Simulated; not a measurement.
YGaI: convergence with ecutrho ratio

Crystal: YGaI.

```
I Y Ga
1.0
     4.17993    0.00000    0.00000
    -2.08996    3.61992    0.00000
     0.00000    0.00000   12.11967
I Y Ga
2 2 2
Direct
  0.32987 0.66623 0.32911
  0.67309 0.34189 0.67109
  0.00487 0.01656 0.16892
  0.98227 0.99025 0.83219
  0.69394 0.33811 0.02624
  0.34015 0.67237 0.97042
```

The cell comes from a database or a generator and needn't be the stable form of this composition.

The cell isn't the ideal one: atoms moved at random, drawn with an rms of 0.05 Å.

```yaml
Program: an electronic-structure code
Task: convergence study
Functional: PBEsol
Potentials_or_basis: built-in PAW earlier set
Cutoff: 1300 eV
Density_cutoff: 5200 eV
k_mesh: 5 × 5 × 2
Occupations: gaussian, width 0.1 eV
Spin: no spin polarisation
Hubbard_terms: Y d U = 6.2 eV
```

These are the settings of the first run; the series varies ecutrho ratio, with any setting tied to it.

Hardware: 2 threads of Arm Neoverse V1, with other jobs on the host.

```tsv
ecutrho ratio	energy less the tightest run, at zero smearing (meV/atom)	SCF cycles	CPU time (s)	peak memory (GiB)
4	0.00	15	290	2.7
5	0.00	15	290	3
6	0.00	15	290	3.2
8	0.00	15	290	3.6
10	0.00	15	300	4.2
12	0.00	15	320	4.8
```

Against the tightest run, the energy stays within 1 meV/atom from 4 on. The tightest run that finished is the yardstick and may itself not be fully converged.

Caveat, for the tightest run too: U without spin polarisation on a metal has little footing. The run has no spin-orbit coupling, so splittings on I are missing.
